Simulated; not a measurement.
BW:

```
W B
1.0
     1.58091   -4.24112    0.00000
     1.58091    4.24112    0.00000
     0.00000    0.00000    3.09513
W B
2 2
Direct
  0.14461 0.85539 0.25000
  0.85539 0.14461 0.75000
  0.43898 0.56102 0.25000
  0.56102 0.43898 0.75000
```

The cell comes from a database or a generator and needn't be the stable form of this composition.

* Program: an electronic-structure code
* Task: relaxation of cell and atoms
* Functional: PBEsol
* Dispersion: D3(BJ)
* Potentials or basis: built-in PAW
* Cutoff: 420 eV (not typed: the program's choice for these potentials)
* k mesh: 9 × 9 × 9
* Occupations: fermi-dirac, width 0.05 eV
* Spin: no spin polarisation

At the start: volume 10.38 Å³/atom.

Question: How do energy, volume and symmetry change on relaxing?

Answer: It ends after 7 steps and the volume is 10.04 Å³/atom (-3.2 %); space group Cmcm (No. 63, to 0.05 Å).

Step by step:
```
step  energy change (eV)  largest force (eV/Å)  volume (Å³)
   1              0.0000                0.0393        41.50
   2             -0.0504                0.0389        40.26
   3             -0.0510                0.0125        40.17
   4             -0.0510                0.0026        40.17
   5             -0.0499                0.0022        40.17
   6             -0.0499                0.0001        40.16
   7             -0.0499                0.0001        40.16
```

Final structure:
```cif
data_structure
_symmetry_space_group_name_H-M 'P 1'
_symmetry_Int_Tables_number 1
_cell_length_a 4.4787
_cell_length_b 4.4787
_cell_length_c 3.0616
_cell_angle_alpha 90.000
_cell_angle_beta 90.000
_cell_angle_gamma 139.155
_cell_volume 40.16
loop_
_atom_site_label
_atom_site_type_symbol
_atom_site_fract_x
_atom_site_fract_y
_atom_site_fract_z
_atom_site_occupancy
W1 W 0.14497 0.85503 0.25000 1
W2 W 0.85503 0.14497 0.75000 1
B1 B 0.43854 0.56146 0.25000 1
B2 B 0.56146 0.43854 0.75000 1
```

Caveat: the plane-wave basis is chosen anew once the cell has moved, so the energies of steps on either side of that aren't comparable; pairwise dispersion overbinds metals, which lowers pressure and volume; the PAW data sets come from PBE, with cores solved anew for the run's functional, which leaves a small shift of forces and pressure.

Run time: a run of the PBEsol+D3(BJ) cell relaxation behind this (4 atoms in its input) took 30 s on one thread of Intel Xeon at 2.3 GHz, with a peak memory of 0.43 GiB. Launch command: `dft run input.yaml --threads 1 --pin off --max-ram 3584MiB --backend cpu --events-out ev --progress --plain --runs-dir out`. The host was shared, and the program was a development build.
